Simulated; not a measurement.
# GeO (singlet): one geometry, many settings

What do other methods and options give for GeO (singlet) at this geometry, and how long do they take?

Computed with an electronic-structure code, Gaussian basis. Level: the settings change from run to run.

14 further runs of the same task are left out: 5 that didn't finish, 9 set aside as unsound or not needed.

## Step 1: What is computed

The geometry is a PBE0/def2-TZVP stationary point (not a proven minimum). No spin-orbit coupling is included. The filled d shell of Ge may be among the frozen orbitals whatever the setting's name suggests; the logs give the count.

2 atoms, charge 0, spin multiplicity 1.

Atoms are counted from 1 here; the program's logs count them from 0.

Bond lengths: Ge1–O2 1.623 Å.

## Step 2: HF/STO-3G

in.yaml

```yaml
crystal:
  periodic: [false, false, false]
  atoms:
    - {symbol: Ge, position_ang: [0.000000, 0.000000, 0.000000]}
    - {symbol: O, position_ang: [0.000000, 0.000000, 1.622593]}
basis:
  gaussian: {orbitals: STO-3G}
magnetization: {spin_polarized: false}
hamiltonian: {xc: hf}
scf: {lower_state_search: full}
output: {forces: true, orbitals: {seedname: orbitals}}
```

The run is started by

```sh
$ dft run in.yaml --threads 1 --pin off --events-out ev --progress --plain --max-ram 2176MiB
```

The log of the run:

```text
Functional definition: HF
  name "HF"
  cite "Fock, Z. Phys. 61, 126 (1930) doi:10.1007/BF01340294"
  parent pbe
  exchange = exact_x
  correlation = 0
247 factors; integrals over basis functions are off by at most 2.8e-5 eV
mean field evaluation 1: about -57833.7339 eV, gradient 3.3e1 eV
mean field evaluation 2: about -57833.7585 eV, gradient 3.3e1 eV
mean field evaluation 4: about -57838.9878 eV, gradient 5.6e0 eV
mean field evaluation 8: about -57839.0826 eV, gradient 2.3e-2 eV
mean field -57839.08257408 eV, -2125.5470798590 hartree, gradient 2.1e-5 eV, S^2 0.000000; 0 other end points of the search recorded, 0 dependent functions left out
the calculation of the forces begins
reference -57839.08257408 eV, -2125.5470798590 hartree; 20, 20 occupied and 3, 3 virtual orbitals, 247 factors
Total energy: -57839.08257408 eV, -2125.5470798590 hartree
Atom 0 at     0.000000     0.000000     0.000000 Å, force     0.000000     0.000000     7.926306 eV/Å
Atom 1 at     0.000000     0.000000     1.622593 Å, force    -0.000000    -0.000000    -7.926306 eV/Å
Dipole moment:     0.000000    -0.000000    -0.320291 e Å
```

Run time: 0.15 s. Hardware: 1 thread of Intel Xeon Platinum 8375C at 2.90GHz, shared host.

## Step 3: MP2 on RHF/cc-pVDZ

in.yaml

```yaml
crystal:
  periodic: [false, false, false]
  atoms:
    - {symbol: Ge, position_ang: [0.000000, 0.000000, 0.000000]}
    - {symbol: O, position_ang: [0.000000, 0.000000, 1.622593]}
basis:
  gaussian: {orbitals: cc-pVDZ}
magnetization: {spin_polarized: false}
correlation: {method: mp2, electrons: outside_noble_gas}
```

Launched as before.

The log of the run:

```text
Functional definition: HF
  name "HF"
  cite "Fock, Z. Phys. 61, 126 (1930) doi:10.1007/BF01340294"
  parent pbe
  exchange = exact_x
  correlation = 0
461 factors; integrals over basis functions are off by at most 5.3e-4 eV
mean field evaluation 1: about -58504.1259 eV, gradient 4.8e1 eV
mean field evaluation 2: about -58504.1675 eV, gradient 4.8e1 eV
mean field evaluation 4: about -58509.4335 eV, gradient 2.6e0 eV
mean field evaluation 8: about -58509.4768 eV, gradient 1.8e-1 eV
mean field -58509.47691935 eV, -2150.1836176382 hartree, gradient 6.7e-6 eV, S^2 0.000000; 0 other end points of the search recorded, 0 dependent functions left out
15 core orbitals not correlated: weight in the atoms' cores, before any rotation towards them, 0.987 or more for the frozen orbitals, at most 0.012 for the correlated occupied ones
reference -58509.47691935 eV, -2150.1836176382 hartree; 5, 5 occupied and 21, 21 virtual orbitals, 461 factors
second order -7.66951485 eV of doubles, -0.00000000 eV of singles
Total energy: -58517.14643420 eV, -2150.4654671105 hartree
```

Wall time 0.39 s (1 thread of Intel Xeon Platinum 8375C at 2.90GHz, shared host).

## Step 4: CCSDT on RHF/def2-SVP

in.yaml

```yaml
crystal:
  periodic: [false, false, false]
  atoms:
    - {symbol: Ge, position_ang: [0.000000, 0.000000, 0.000000]}
    - {symbol: O, position_ang: [0.000000, 0.000000, 1.622593]}
basis:
  gaussian: {orbitals: def2-SVP}
magnetization: {spin_polarized: false}
correlation: {method: ccsdt, electrons: outside_noble_gas}
scf: {lower_state_search: off}
```

The command is unchanged.

The log of the run, shortened:

```text
Functional definition: HF
  name "HF"
  cite "Fock, Z. Phys. 61, 126 (1930) doi:10.1007/BF01340294"
  parent pbe
[...]
708 factors; integrals over basis functions are off by at most 1.4e-7 eV
[...]
mean field -58501.41247439 eV, -2149.8872547524 hartree, gradient 7.5e-6 eV, S^2 0.000000; 0 other end points of the search recorded, 0 dependent functions left out
15 core orbitals not correlated: weight in the atoms' cores, before any rotation towards them, 0.987 or more for the frozen orbitals, at most 0.011 for the correlated occupied ones
reference -58501.41247439 eV, -2149.8872547524 hartree; 5, 5 occupied and 26, 26 virtual orbitals, 708 factors
second order -7.68197024 eV of doubles, -0.00000000 eV of singles
cycle   1  -7.05492415 eV  change    6.3e-1 eV  update   1.9e-1
[...]
cycle  16  -8.03660054 eV  change   -2.9e-7 eV  update   6.0e-7
Total energy: -58509.44907493 eV, -2150.1825943747 hartree
Checks for a lower state left out: stability, starts, cluster_reference, orbital_swaps, neighbouring_geometries, increment
```

Wall time 1.5 s (1 thread of Intel Xeon Platinum 8375C at 2.90GHz, shared host).

From the report: correlation -8.0366 eV; T1 0.036; largest double amplitude 0.10.

## Step 5: MP2 on RHF/cc-pVDZ

in.yaml

```yaml
crystal:
  periodic: [false, false, false]
  atoms:
    - {symbol: Ge, position_ang: [0.000000, 0.000000, 0.000000]}
    - {symbol: O, position_ang: [0.000000, 0.000000, 1.622593]}
basis:
  gaussian: {orbitals: cc-pVDZ}
magnetization: {spin_polarized: false}
correlation: {method: mp2, electrons: all}
```

The command is unchanged.

The log of the run:

```text
Functional definition: HF
  name "HF"
  cite "Fock, Z. Phys. 61, 126 (1930) doi:10.1007/BF01340294"
  parent pbe
  exchange = exact_x
  correlation = 0
461 factors; integrals over basis functions are off by at most 5.3e-4 eV
mean field evaluation 1: about -58504.1259 eV, gradient 4.8e1 eV
mean field evaluation 2: about -58504.1675 eV, gradient 4.8e1 eV
mean field evaluation 4: about -58509.4335 eV, gradient 2.6e0 eV
mean field evaluation 8: about -58509.4768 eV, gradient 1.8e-1 eV
mean field -58509.47691935 eV, -2150.1836176382 hartree, gradient 6.7e-6 eV, S^2 0.000000; 0 other end points of the search recorded, 0 dependent functions left out
reference -58509.47691935 eV, -2150.1836176382 hartree; 20, 20 occupied and 21, 21 virtual orbitals, 461 factors
second order -8.41210014 eV of doubles, -0.00000000 eV of singles
Total energy: -58517.88901949 eV, -2150.4927566163 hartree
```

It took 0.39 s on 1 thread of Intel Xeon Platinum 8375C at 2.90GHz, shared host.

## Step 6: CCSD(T) on RHF/pcseg-2

Changes to in.yaml since step 5:

```diff
@@ -6,4 +6,4 @@
 basis:
-  gaussian: {orbitals: cc-pVDZ}
+  gaussian: {orbitals: pcseg-2}
 magnetization: {spin_polarized: false}
-correlation: {method: mp2, electrons: all}
+correlation: {method: ccsd_t, electrons: valence, diis_vectors: 12}
```

The command is unchanged.

The log of the run, shortened:

```text
Functional definition: HF
  name "HF"
  cite "Fock, Z. Phys. 61, 126 (1930) doi:10.1007/BF01340294"
  parent pbe
[...]
483 factors; integrals over basis functions are off by at most 1.1e-3 eV
[...]
mean field -58511.53367037 eV, -2150.2592018442 hartree, gradient 2.1e-6 eV, S^2 0.000000; 0 other end points of the search recorded, 0 dependent functions left out
10 core orbitals not correlated: weight in the atoms' cores, before any rotation towards them, 1.000 or more for the frozen orbitals, at most 0.000 for the correlated occupied ones
reference -58511.53367037 eV, -2150.2592018442 hartree; 10, 10 occupied and 53, 53 virtual orbitals, 483 factors
second order -11.09322097 eV of doubles, -0.00000000 eV of singles
cycle   1  -10.20513374 eV  change    8.9e-1 eV  update   1.7e-1
[...]
cycle  11  -10.88374891 eV  change    4.8e-6 eV  update   6.2e-6
perturbative correction -0.64138589 eV, -0.0235704967 hartree
Total energy: -58523.05880517 eV, -2150.6827427362 hartree
```

Wall time 1.7 s (1 thread of Intel Xeon Platinum 8375C at 2.90GHz, shared host).

From the report: correlation -11.5251 eV; T1 0.025; largest double amplitude 0.06.

## Step 7: BCCD on RHF/cc-pVDZ

in.yaml

```yaml
crystal:
  periodic: [false, false, false]
  atoms:
    - {symbol: Ge, position_ang: [0.000000, 0.000000, 0.000000]}
    - {symbol: O, position_ang: [0.000000, 0.000000, 1.622593]}
basis:
  gaussian: {orbitals: cc-pVDZ, point_charges: [{charge: 0.50, position_ang: [4.695, 0.704, -0.250]}]}
magnetization: {spin_polarized: false}
correlation: {method: bccd, electrons: outside_noble_gas}
output: {forces: true}
```

Launched as before.

The log of the run, shortened:

```text
Functional definition: HF
  name "HF"
  cite "Fock, Z. Phys. 61, 126 (1930) doi:10.1007/BF01340294"
  parent pbe
[...]
461 factors; integrals over basis functions are off by at most 5.3e-4 eV
[...]
mean field -58509.41110195 eV, -2150.1811988933 hartree, gradient 6.2e-6 eV, S^2 0.000000; 0 other end points of the search recorded, 0 dependent functions left out
15 core orbitals not correlated: weight in the atoms' cores, before any rotation towards them, 0.987 or more for the frozen orbitals, at most 0.012 for the correlated occupied ones
reference -58509.41110195 eV, -2150.1811988933 hartree; 5, 5 occupied and 21, 21 virtual orbitals, 461 factors
second order -7.69975664 eV of doubles, -0.00000000 eV of singles
cycle   1  -6.89984481 eV  change    8.0e-1 eV  update   1.8e-1
[...]
cycle  12  -7.57440777 eV  change   -7.8e-6 eV  update   3.3e-6
[...]
Total energy: -58516.98550972 eV, -2150.4595532448 hartree
Atom 0 at     0.000000     0.000000     0.000000 Å, force    -0.110660    -0.016593    -0.808738 eV/Å
Atom 1 at     0.000000     0.000000     1.622593 Å, force     0.086586     0.012983     0.780096 eV/Å
Dipole moment:    -0.068955    -0.010340    -0.604926 e Å
```

It took 1.1 s on 1 thread of Intel Xeon Platinum 8375C at 2.90GHz, shared host.

From the report: correlation -7.5744 eV; largest double amplitude 0.08.

## Step 8: CCSD(T) on RHF/def2-mTZVP

in.yaml

```yaml
crystal:
  periodic: [false, false, false]
  atoms:
    - {symbol: Ge, position_ang: [0.000000, 0.000000, 0.000000]}
    - {symbol: O, position_ang: [0.000000, 0.000000, 1.622593]}
basis:
  gaussian: {orbitals: def2-mTZVP}
magnetization: {spin_polarized: false}
correlation: {method: ccsd_t, electrons: valence}
accuracy: high
```

Launched as before.

The log of the run, shortened:

```text
Functional definition: HF
  name "HF"
  cite "Fock, Z. Phys. 61, 126 (1930) doi:10.1007/BF01340294"
  parent pbe
[...]
955 factors; integrals over basis functions are off by at most 4.6e-9 eV
[...]
mean field -58511.16437933 eV, -2150.2456306487 hartree, gradient 3.1e-8 eV, S^2 0.000000; 0 other end points of the search recorded, 0 dependent functions left out
10 core orbitals not correlated: weight in the atoms' cores, before any rotation towards them, 1.000 or more for the frozen orbitals, at most 0.000 for the correlated occupied ones
reference -58511.16437933 eV, -2150.2456306487 hartree; 10, 10 occupied and 40, 40 virtual orbitals, 955 factors
second order -11.48727690 eV of doubles, -0.00000000 eV of singles
cycle   1  -10.42889314 eV  change     1.1e0 eV  update   1.8e-1
[...]
cycle  22  -11.14885662 eV  change   4.1e-10 eV  update   1.4e-9
perturbative correction -0.56994851 eV, -0.0209452213 hartree
Total energy: -58522.88318446 eV, -2150.6762887940 hartree
```

Run time: 2.4 s. Hardware: 1 thread of Intel Xeon Platinum 8375C at 2.90GHz, shared host.

From the report: correlation -11.7188 eV; T1 0.026; largest double amplitude 0.07.

## Step 9: HF/def2-SVP

in.yaml

```yaml
crystal:
  periodic: [false, false, false]
  atoms:
    - {symbol: Ge, position_ang: [0.000000, 0.000000, 0.000000]}
    - {symbol: O, position_ang: [0.000000, 0.000000, 1.622593]}
basis:
  gaussian: {orbitals: def2-SVP}
magnetization: {spin_polarized: false}
hamiltonian: {xc: hf}
scf: {lower_state_search: off}
output: {forces: true, orbitals: {seedname: orbitals}}
```

Launched as before.

The log of the run, shortened:

```text
Functional definition: HF
  name "HF"
  cite "Fock, Z. Phys. 61, 126 (1930) doi:10.1007/BF01340294"
  parent pbe
[...]
444 factors; integrals over basis functions are off by at most 1.2e-3 eV
[...]
mean field -58501.41223538 eV, -2149.8872459688 hartree, gradient 2.1e-6 eV, S^2 0.000000; 0 other end points of the search recorded, 0 dependent functions left out
[...]
reference -58501.41223538 eV, -2149.8872459688 hartree; 20, 20 occupied and 26, 26 virtual orbitals, 444 factors
Total energy: -58501.41223538 eV, -2149.8872459688 hartree
Atom 0 at     0.000000     0.000000     0.000000 Å, force    -0.000000    -0.000000     1.748658 eV/Å
Atom 1 at     0.000000     0.000000     1.622593 Å, force     0.000000     0.000000    -1.748658 eV/Å
Dipole moment:    -0.000000     0.000000    -0.814095 e Å
Checks for a lower state left out: stability, starts, cluster_reference, orbital_swaps, neighbouring_geometries, increment
```

Run time: 0.39 s. Hardware: 1 thread of Intel Xeon Platinum 8375C at 2.90GHz, shared host.

## Step 10: NEVPT2(10,7)/cc-pVDZ

in.yaml

```yaml
crystal:
  periodic: [false, false, false]
  atoms:
    - {symbol: Ge, position_ang: [0.000000, 0.000000, 0.000000]}
    - {symbol: O, position_ang: [0.000000, 0.000000, 1.622593]}
basis:
  gaussian: {orbitals: cc-pVDZ}
correlation: {method: sc_nevpt2, electrons: valence, active_space: {window: {electrons: 10, orbitals: 7}}}
accuracy: high
```

The command is unchanged.

The log of the run:

```text
Functional definition: HF
  name "HF"
  cite "Fock, Z. Phys. 61, 126 (1930) doi:10.1007/BF01340294"
  parent pbe
  exchange = exact_x
  correlation = 0
759 factors; integrals over basis functions are off by at most 4.7e-9 eV
mean field evaluation 1: about -58504.0590 eV, gradient 4.8e1 eV
mean field evaluation 2: about -58504.1387 eV, gradient 4.8e1 eV
mean field evaluation 4: about -58509.4217 eV, gradient 2.6e0 eV
mean field evaluation 8: about -58509.4769 eV, gradient 2.2e-1 eV
mean field evaluation 16: about -58509.4771 eV, gradient 3.0e-7 eV
mean field -58509.47706277 eV, -2150.1836229090 hartree, gradient 1.7e-8 eV, S^2 0.000000; 0 other end points of the search recorded, 0 dependent functions left out
reference -58509.47706277 eV, -2150.1836229090 hartree; 20, 20 occupied and 21, 21 virtual orbitals, 759 factors
state -58511.67692573 eV, -2150.2644663816 hartree
state -58511.67692573 eV, -2150.2644663816 hartree; corrected -58516.87325863 eV, -2150.4554280932 hartree
Total energy: -58516.87325863 eV, -2150.4554280932 hartree
```

It took 1.8 s on 1 thread of Intel Xeon Platinum 8375C at 2.90GHz, shared host.

From the report: 113 determinants; active occupations 2.00, 2.00, 1.99, 1.94, 1.94, 0.07, 0.07.

## Step 11: The runs in one table

Where basis and cores are those of an earlier RCCSDTQ/cc-pVDZ run (-58517.5381 eV), and the state is the same kind, the miss against it is given.

| level | correlated | functions | energy (eV) | from RCCSDTQ (meV) | time |
| --- | --- | --- | --- | --- | --- |
| HF/STO-3G |  | 23 | -57839.0826 |  | 0.15 s |
| MP2 on RHF/cc-pVDZ | outside noble gas | 41 | -58517.1464 | 391.6 | 0.39 s |
| CCSDT on RHF/def2-SVP | outside noble gas | 46 | -58509.4491 |  | 1.5 s |
| MP2 on RHF/cc-pVDZ | all | 41 | -58517.8890 |  | 0.39 s |
| CCSD(T) on RHF/pcseg-2 | valence | 73 | -58523.0588 |  | 1.7 s |
| BCCD on RHF/cc-pVDZ (beside a point charge) | outside noble gas | 41 | -58516.9855 |  | 1.1 s |
| CCSD(T) on RHF/def2-mTZVP | valence | 60 | -58522.8832 |  | 2.4 s |
| HF/def2-SVP |  | 46 | -58501.4122 |  | 0.39 s |
| NEVPT2(10,7)/cc-pVDZ | valence | 41 | -58516.8733 |  | 1.8 s |

## Step 12: Outcome

| quantity | value |
| --- | --- |
| runs | 9 |
| quickest | HF/STO-3G, 0.15 s |
| slowest | CCSD(T) on RHF/def2-mTZVP, 2.4 s |

Total energies in different bases, with other cores or another treatment of relativity can't be set against each other. CCSD(T) on RHF/def2-mTZVP took 16 times as long as HF/STO-3G; the jobs differ in more than the method.
